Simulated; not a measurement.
# Ba2ZrS4 (I4/mmm): cell relaxations under several functionals, by script

The task is cell relaxations under several functionals, for Ba2ZrS4 (I4/mmm).

Program: an electronic-structure code through its Python package. The levels of theory stand in the script. These are calculated values, not measurements.

## Step 1: The system

The structure is tetragonal, space group I4/mmm (No. 139). Conventional cell: a = 4.989 Å, b = 4.989 Å, c = 15.881 Å, α = 90.00°, β = 90.00°, γ = 90.00°. Around Ba (site symmetry 4mm) lie 9 S at 3.10 to 3.54 Å. Zr (site symmetry 4/mmm) is surrounded by 6 S at 2.49 to 2.58 Å. S (site symmetry mmm) is surrounded by 2 Zr at 2.49 Å and 4 Ba at 3.36 Å. S (site symmetry 4mm) has 1 Zr at 2.58 Å and 5 Ba at 3.10 to 3.54 Å as nearest neighbours.

No structure file is read: the coordinates are typed or built in the script.

## Step 2: Script

run_lattice.py

```python
import dft as az
from ase import Atoms
import numpy as np

OCCUPATIONS = "fixed"
FORCE_TOL = 0.03

def edges_and_angles(cell):
    cell = np.asarray(cell)
    a, b, c = np.linalg.norm(cell, axis=1)
    cosines = cell[1] @ cell[2] / (b * c), cell[0] @ cell[2] / (a * c), cell[0] @ cell[1] / (a * b)
    return (a, b, c, *np.degrees(np.arccos(cosines)))

atoms = Atoms(
    ["Ba", "Ba", "Zr", "S", "S", "S", "S"],
    scaled_positions=[
        [0.641839, 0.641839, 0.0],
        [0.358161, 0.358161, 0.0],
        [0.0, 0.0, 0.0],
        [0.5, 0.0, 0.5],
        [0.0, 0.5, 0.5],
        [0.83734, 0.83734, 0.0],
        [0.16266, 0.16266, 0.0],
    ],
    cell=[
        [-2.4946, 2.4946, 7.940374],
        [2.4946, -2.4946, 7.940374],
        [2.4946, 2.4946, -7.940374],
    ],
    pbc=True,
)
cell = az.Crystal.from_ase(atoms)

base = cell.calculation().kpoints(5).occupations(OCCUPATIONS).relax(cell=True, force_tolerance=FORCE_TOL)

levels = [("lda", "none"), ("blyp", "d3bj"), ("pbesol", "d3bj")]
print("level            a       b       c    alpha   beta  gamma  V/atom  steps")
for name, dispersion in levels:
    seen = []
    run = base.functional(name, dispersion=dispersion).session().plan()
    done = run.execute(on_event=lambda e: seen.append(e) if e["event"] == "relax_step" else None)
    cell = done.lattice.cell_ang
    label = name if dispersion == "none" else f"{name}+{dispersion}"
    print("{:13s} {:7.4f} {:7.4f} {:7.4f} {:6.2f} {:6.2f} {:6.2f}".format(label, *edges_and_angles(cell)), f"{abs(np.linalg.det(cell)) / len(done.lattice.sites):7.3f} {len(seen):5d}")
```

## Step 3: The calls as engine input

The package turns the script's settings into the engine's input (first run):

```yaml
crystal:
  lattice:
    - [-2.4946, 2.4946, 7.940374]
    - [2.4946, -2.4946, 7.940374]
    - [2.4946, 2.4946, -7.940374]
  atoms:
    - { symbol: Ba, position: [0.641839, 0.6418390000000002, 0.0] }
    - { symbol: Ba, position: [0.358161, 0.358161, 0.0] }
    - { symbol: Zr, position: [0.0, 0.0, 0.0] }
    - { symbol: S, position: [0.5, 0.0, 0.5] }
    - { symbol: S, position: [0.0, 0.5, 0.5] }
    - { symbol: S, position: [0.83734, 0.8373399999999999, 0.0] }
    - { symbol: S, position: [0.16266, 0.16266, 0.0] }
kpoints:
  mp_grid:
    grid: [5, 5, 5]
hamiltonian:
  xc: lda
  dispersion: none
scf:
  occupations:
    method: fixed
relax:
  f_tol: 0.03
  cell: {}
```

## Step 4: The run

Command:

```sh
$ python run_lattice.py
```

What it wrote:

```text
level            a       b       c    alpha   beta  gamma  V/atom  steps
DeckWarning: basis.ecutwfc = 420 eV, auto-derived from the records' recommended cutoffs: set by Ba (normal level)
lda            8.4555  8.4555  8.4555 146.43 146.43  48.22  26.303     5
blyp+d3bj      8.6226  8.6226  8.6226 146.60 146.60  47.96  27.640     4
pbesol+d3bj    8.4399  8.4399  8.4399 146.43 146.43  48.21  26.151     5
```

(Warnings from the package without file and line.)

Wall time 85 s (1 thread of Arm Neoverse V1, shared host); peak memory 0.59 GiB.

## Step 5: What changed from run to run

The engine's inputs for the other runs:

Run 2, against run 1:

```diff
@@ -18,2 +18,2 @@
-  xc: lda
-  dispersion: none
+  xc: blyp
+  dispersion: d3bj
```

Run 3, against run 1:

```diff
@@ -18,2 +18,2 @@
-  xc: lda
-  dispersion: none
+  xc: pbesol
+  dispersion: d3bj
```

## Step 6: The engine's runs

The 3 runs, in the order started:

```csv
run,functional,dispersion,energy (eV/atom),final volume (Å³/atom),pressure (GPa),gap on the mesh (eV),SCF cycles in all,CPU time (s)
1,lda,none,-2732.6742,26.30,-0.01,0.46,28,29
2,blyp,d3bj,-2825.5488,27.64,-0.03,0.75,24,25
3,pbesol,d3bj,-2772.7889,26.15,-0.01,0.48,30,30
```

Totals hang on method, basis and potentials, so only like runs compare.

## Step 7: Path of the relaxation of run 1

The steps of the relaxation:

| step | E - E(step 1) (eV/cell) | largest force component (eV/Å) | pressure (GPa) | volume (Å³) |
| --- | --- | --- | --- | --- |
| 1 | 0.0000 | 0.0986 | -4.12 | 197.65 |
| 2 | -0.1566 | 0.0297 | 1.94 | 179.06 |
| 3 | -0.1859 | 0.0103 | -0.23 | 184.73 |
| 4 | -0.1864 | 0.0023 | -0.01 | 184.12 |
| 5 | -0.1857 | 0.0023 | -0.01 | 184.12 |

Step 1 is the start. Step 5 repeats the geometry before it on a plane-wave basis chosen anew for that cell, so its energy need not be comparable with the rows above.

Lengths and angles in the start's conventional setting:

|  | before | after | change |
| --- | --- | --- | --- |
| a (Å) | 4.989 | 4.884 | -2.1 % |
| b (Å) | 4.989 | 4.884 | -2.1 % |
| c (Å) | 15.881 | 15.436 | -2.8 % |
| volume (Å³/atom) | 28.24 | 26.30 | -6.8 % |
| shortest distance (Å) | 2.495 | 2.442 | -2.1 % |
| space group (0.01 Å) | I4/mmm | I4/mmm | same |

Forces and stress were held to the start's 16 operations: a distortion of lower symmetry was not tested.

## Step 8: Path of the relaxation of run 3

Relaxation path:

| step | E - E(step 1) (eV/cell) | largest force component (eV/Å) | pressure (GPa) | volume (Å³) |
| --- | --- | --- | --- | --- |
| 1 | 0.0000 | 0.0624 | -4.34 | 197.65 |
| 2 | -0.1812 | 0.0784 | 1.98 | 177.84 |
| 3 | -0.2130 | 0.0213 | -0.26 | 183.77 |
| 4 | -0.2138 | 0.0050 | -0.01 | 183.06 |
| 5 | -0.2132 | 0.0053 | -0.01 | 183.06 |

Step 1 is the start. Step 5 repeats the geometry before it on a plane-wave basis chosen anew for that cell, so its energy need not be comparable with the rows above.

Lengths and angles in the start's conventional setting:

|  | before | after | change |
| --- | --- | --- | --- |
| a (Å) | 4.989 | 4.875 | -2.3 % |
| b (Å) | 4.989 | 4.875 | -2.3 % |
| c (Å) | 15.881 | 15.408 | -3.0 % |
| volume (Å³/atom) | 28.24 | 26.15 | -7.4 % |
| shortest distance (Å) | 2.495 | 2.437 | -2.3 % |
| space group (0.01 Å) | I4/mmm | I4/mmm | same |

The run keeps the 16 symmetry operations of the start, so it could not have lowered the symmetry.

## Step 9: Results

| quantity | value |
| --- | --- |
| runs compared | 3 |
| relaxed volume | 26.15 (pbesol d3bj) to 27.64 Å³/atom (blyp d3bj) |
| gap on the mesh | 0.46 (lda) to 0.75 eV (blyp) |

**Reading.** From smallest to largest: PBEsol+D3BJ (26.15 Å³ an atom, -7.4 % against the start), LDA (26.30 Å³ an atom, -6.8 % against the start) and BLYP+D3BJ (27.64 Å³ an atom, -2.1 % against the start). The spread is 5.7 % in volume. In run 1, over 3 moves the cell shrank by 6.8 % in volume, and the space group stayed I4/mmm. In run 3, the volume shrank by 7.4 % over 3 moves, and the space group stayed I4/mmm. Notes:
- No spin polarisation was allowed.
- Edges and angles that the script prints are those of the cell as typed, here a primitive one.
- The structure comes from a database of computed cells and needn't be a stable or known phase.
